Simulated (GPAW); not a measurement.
# TePdSe (P3m1) in GPAW: equation of state

Aim: energy against volume of TePdSe in PBEsol, for its equilibrium volume and stiffness.

All numbers are computed with GPAW 26.7.0; they aren't measurements. Logs are shortened: lines on timing, memory, paths and dates and some standing lists are left out, and cuts for length are marked. The log counts tension as positive stress, the text compression.

## 1. Starting point

The structure is trigonal, space group P3m1 (No. 156). The conventional cell has a = 3.927 Å, b = 3.927 Å, c = 5.029 Å, α = 90.00°, β = 90.00°, γ = 120.00°. Around Te (site symmetry 3m) lie 3 Pd at 2.66 Å. Around Pd (site symmetry 3m) lie 3 Se at 2.60 Å and 3 Te at 2.66 Å. Se (site symmetry 3m) has 3 Pd at 2.60 Å as nearest neighbours.

The cell comes from a database or a generator and needn't be the stable form of this composition.

## 2. Equation of state, PBEsol

Input file run.py:

```python
from ase import Atoms
from ase.eos import EquationOfState
from ase.io import Trajectory
from ase.units import GPa
from gpaw import GPAW, PW, setup_paths

setup_paths.insert(0, '.')

atoms = Atoms(['Te', 'Pd', 'Se'],
              cell=[[3.9274424298, 0.0, 0.0],
                    [-1.9637212149, 3.4012649161, 0.0],
                    [0.0, 0.0, 5.02889425]],
              scaled_positions=[[0.0, 0.0, 0.73054879],
                                [0.3333333333, 0.6666666667, 0.00891063],
                                [0.6666666667, 0.3333333333, 0.26054058]],
              pbc=True)

traj = Trajectory('eos.traj', 'w')
volumes, energies = [], []
for x in [0.94, 0.96, 0.98, 1.0, 1.02, 1.04, 1.06]:
    a = atoms.copy()
    a.set_cell(atoms.cell * x**(1 / 3), scale_atoms=True)
    calc = GPAW(mode=PW(600),
                xc='PBEsol',
                kpts={'size': (8, 8, 5), 'gamma': True},
                occupations={'name': 'fermi-dirac', 'width': 0.05},
                nbands=26,
                convergence={'density': 1e-05, 'energy': 1e-05},
                maxiter=150,
                txt=f'eos-{x:.2f}.txt')
    a.calc = calc
    energies.append(a.get_potential_energy(force_consistent=True))
    volumes.append(a.get_volume())
    p = -a.get_stress()[:3].mean() / GPa
    calc.write(f'eos-{x:.2f}.gpw')
    traj.write(a)
    print(f'{x:.2f} {volumes[-1]:10.4f} A^3 {energies[-1]:14.6f} eV {p:9.3f} GPa', flush=True)

v0, e0, B = EquationOfState(volumes, energies, eos='birchmurnaghan').fit()
print(f'V0 = {v0:.4f} A^3, E0 = {e0:.6f} eV, B0 = {B / GPa:.2f} GPa')
```

Potentials or basis: PAW data sets generated in the run's folder for this functional, pw.

On the command line:

```sh
gpaw-setup -f PBEsol Pd Se Te
OMP_NUM_THREADS=1 python run.py
```

Output:

```text
__  _  _
 | _ |_)|_||  |
 |__||  | ||/\| - 26.7.0

Input parameters:
  mode=PW(ecut=600.0),
  convergence={'density': 1e-05, 'energy': 1e-05},
  kpts=MonkhorstPack(size=(8, 8, 5), gamma=True),
  maxiter=150,
  nbands=26,
  occupations=Occupations(name='fermi-dirac', width=0.05),
  xc=XC(name='PBEsol')

Diagonalizing LCAO Hamiltonian
Converting LCAO to pw mode

       Te

             Se
         Pd

Atoms  # Å, Bohr magnetons
|   | symbol |         x |        y |        z |    initial magnetic moments |
|---|--------|-----------|----------|----------|-----------------------------|
| 0 |     Te |  0.000000 | 0.000000 | 3.598855 | ( 0.0000,  0.0000,  0.0000) |
| 1 |     Pd | -0.000000 | 2.221221 | 0.043896 | ( 0.0000,  0.0000,  0.0000) |
| 2 |     Se |  1.923634 | 1.110611 | 1.283484 | ( 0.0000,  0.0000,  0.0000) |

Unit cell  # Å
| periodic |         x |        y |        z |  lengths |     angles |
|----------|-----------|----------|----------|----------|------------|
|      yes |  3.847268 | 0.000000 | 0.000000 | 3.847268 |  90.000000 |
|      yes | -1.923634 | 3.331832 | 0.000000 | 3.847268 |  90.000000 |
|      yes |  0.000000 | 0.000000 | 4.926235 | 4.926235 | 120.000000 |

Number of symmetries: 6
Symmetry operations  # r_c * U_cc + t_c -> r_c
|   | kind |            matrix            |
|---|------|------------------------------|
| 0 |  σ   |  1, 1, 0,  0,-1, 0,  0, 0, 1 |
| 1 |  E   |  1, 0, 0,  0, 1, 0,  0, 0, 1 |
| 2 |  C3  |  0, 1, 0, -1,-1, 0,  0, 0, 1 |
| 3 |  σ   |  0,-1, 0, -1, 0, 0,  0, 0, 1 |
| 4 |  σ   | -1, 0, 0,  1, 1, 0,  0, 0, 1 |
| 5 |  C3  | -1,-1, 0,  1, 0, 0,  0, 0, 1 |

BZ-sampling:
  Number of BZ points: 320
  Number of IBZ points: 40

  Monkhorst-Pack size: [8, 8, 5]
  Monkhorst-Pack shift: [0.0625, 0.0625, 0.0]

K-points  # in reciprocal-cell coordinates
|     |                                coordinates |     weight |
|-----|--------------------------------------------|------------|
|   0 | (  0.00000000,   0.00000000,   0.00000000) | 0.00312500 |
|   1 | (  0.00000000,   0.00000000,   0.20000000) | 0.00625000 |
|   2 | (  0.00000000,   0.00000000,   0.40000000) | 0.00625000 |
|   3 | (  0.12500000,   0.00000000,  -0.40000000) | 0.01875000 |
|   4 | (  0.12500000,   0.00000000,  -0.20000000) | 0.01875000 |
|   5 | (  0.12500000,   0.00000000,   0.00000000) | 0.01875000 |
|   6 | (  0.12500000,   0.00000000,   0.20000000) | 0.01875000 |
|   7 | (  0.12500000,   0.00000000,   0.40000000) | 0.01875000 |
|   8 | (  0.25000000,  -0.12500000,   0.00000000) | 0.01875000 |
|   9 | (  0.25000000,  -0.12500000,   0.20000000) | 0.03750000 |
| ... |                                            |            |
|  39 | (  0.50000000,   0.50000000,   0.40000000) | 0.01875000 |

Plane wave coefficients: 2129
Cutoff: 600.0 eV

Spin-components: 1 (collinear spins)
Bands:           26
Projectors:      16
Spin-degeneracy: 2
Datatype:        complex128

Parallelization:
  kpt:    1
  domain: 1
  band:   1

Density:
  Valence electrons: 28.0
  Components: 1
  Grid points: [24 24 28]
  Charge: 0.0  # |e|

Potential:
  Grid points: [24 24 28]

species:
  Te:
    name:    Tellurium
    Z:       52.0
    valence: 6
    core:    46
    charge:  0.0  # [|e|]
    compensation charges:
      type: gauss
      rc: 0.36  # [Å]
      lmax: 2
    cutoffs:
      filter: 2.09  # [Å]
      core: 3.17  # [Å]
    projectors
    | kind |    occ | energy [eV] | rcut [Å] |
    |------|--------|-------------|----------|
    |   5s |  2.000 |     -15.132 |    1.180 |
    |   5p |  4.000 |      -5.970 |    1.196 |
    |    s |        |      12.080 |    1.180 |
    |    p |        |      21.241 |    1.196 |
    |    d |        |       0.000 |    1.238 |

    Using partial waves for Te as LCAO basis

  Pd:
    name:    Palladium
    Z:       46.0
    valence: 16
    core:    30
    charge:  0.0  # [|e|]
    compensation charges:
      type: gauss
      rc: 0.38  # [Å]
      lmax: 2
    cutoffs:
      filter: 2.38  # [Å]
      core: 2.28  # [Å]
    projectors
    | kind |    occ | energy [eV] | rcut [Å] |
    |------|--------|-------------|----------|
    |   5s |  0.000 |      -3.290 |    1.228 |
    |   4p |  6.000 |     -51.151 |    1.360 |
    |   5p |  0.000 |      -0.235 |    1.360 |
    |   4d | 10.000 |      -4.049 |    1.228 |
    |    s |        |      23.922 |    1.228 |
    |    d |        |      23.162 |    1.228 |

    Using partial waves for Pd as LCAO basis

  Se:
    name:    Selenium
    Z:       34.0
    valence: 6
    core:    28
    charge:  0.0  # [|e|]
    compensation charges:
      type: gauss
      rc: 0.27  # [Å]
      lmax: 2
    cutoffs:
      filter: 1.77  # [Å]
      core: 2.67  # [Å]
    projectors
    | kind |    occ | energy [eV] | rcut [Å] |
    |------|--------|-------------|----------|
    |   4s |  2.000 |     -17.281 |    0.847 |
    |   4p |  4.000 |      -6.511 |    1.005 |
    |    s |        |       9.930 |    0.847 |
    |    p |        |      20.700 |    1.005 |
    |    d |        |       0.000 |    0.847 |

    Using partial waves for Se as LCAO basis

Reference energy: -387930.840369  # eV

eigensolver:
  PPCG
  Converge bands: occupied
  niter=2

density mixing:
  MSR1-Mixer
  Pratt-step length: 0.05
  Maximum mixing coefficient: 0.75
  Old densities: 10
  SVD Regularization: 0.005
  Good broyden scale: 1.0
  Trust region scale: 1.0
  Backstep threshold: 4.0
  History deletion threshold: 6.0
  Fourier metric: weight=20.0, sigma=0.015

occupation numbers:
  Fermi-Dirac:
    width: 0.0500  # eV

poisson solver:
  ecut: 4800.0  # eV

xc functional:
  name: PBEsol with 2 nearest neighbor stencil

convergence criteria:
- Maximum integral of absolute [dens]ity change: 1e-05 electrons / valence electron
- Maximum [total energy] change in last 3 cyles: 1e-05 eV / valence electron
- Maximum integral of absolute [eigenst]ate change: 4e-08 eV^2 / valence electron
maximum number of iterations: 150

SCF iterations
|iter     | |      energy | eigst |  dens |
|---------|-|-------------|-------|-------|
|iter:   1| |  -16.748642 | +0.35 |       |
|iter:   2| |  -14.841991 | -1.47 | -0.84 |
|iter:   3| |  -13.162983 | -0.96 | -0.99 |
|iter:   4| |  -13.114656 | -2.62 | -1.50 |
|iter:   5| |  -13.077680 | -2.73 | -1.66 |
|iter:   6| |  -13.074760 | -4.03 | -2.23 |
|iter:   7| |  -13.074316 | -4.81 | -2.64 |
|iter:   8| |  -13.074300 | -5.51 | -3.18 |
|iter:   9| |  -13.074304c| -6.48 | -3.82 |
|iter:  10| |  -13.074304c| -7.23 | -4.32 |
|iter:  11| |  -13.074304c| -7.54c| -5.09c|

Converged in 11 steps
Energy contributions relative to reference atoms: (reference = -387930.840369)

Energy contributions:
  Kinetic:          10.584199
  Coulomb:         -13.906924
  Zero:             -0.066396
  External:          0.000000
  Xc:               -9.678700
  Entropy:          -0.012968
  Spinorbit:         0.000000
  ----------------------------
  Free energy:     -13.080788
  Extrapolated:    -13.074304

dipole moment: (-8.067783, -14.339651, -13.662017)  # |e|*Ang

Fermi level: 8.443
Eigenvalues  # (at kpt = [0.000, 0.000, 0.000])
| band index |      eig [eV] | occ [0-2] |
|------------|---------------|-----------|
|          0 |       -42.731 |     2.000 |
|        ... |               |           |
|          5 |         1.796 |     2.000 |
|          6 |         2.861 |     2.000 |
|          7 |         2.861 |     2.000 |
|          8 |         4.766 |     2.000 |
|          9 |         4.767 |     2.000 |
|         10 |         6.007 |     2.000 |
[... 8 lines left out ...]
|         19 |        15.492 |     0.000 |
|         20 |        18.551 |     0.000 |
|        ... |               |           |
|         25 |        20.249 |     0.000 |

No gap
No difference between direct/indirect transitions

Stress tensor  # eV/Ang^3
|         x |         y |         z |
|-----------|-----------|-----------|
| -0.023991 | -0.000000 |  0.000000 |
| -0.000000 | -0.023991 |  0.000000 |
|  0.000000 |  0.000000 | -0.011919 |

# Writing to eos-0.94.gpw (mode='')
```

Wall time 6.1 min (1 thread of Arm Neoverse V1, shared host); peak memory 0.39 GiB.

Results:

```
Equilibrium volume                        : 21.66 Å³/atom
Bulk modulus at fixed shape and positions : 104 GPa
Pressure derivative of the bulk modulus   : 4.9
```

Energy against volume, from the lowest point:
```tsv
volume (Å³/atom)	energy (meV/atom)
21.049	5.55
21.497	0.00
21.945	0.76
22.392	7.11
22.840	18.40
23.288	34.06
23.736	53.58
```

Caveat: the cell was scaled at fixed shape and fractional positions, which overstates the stiffness of a crystal with free parameters, most of all of layers and chains. Spin-orbit coupling is left out, which matters for the levels of Te.
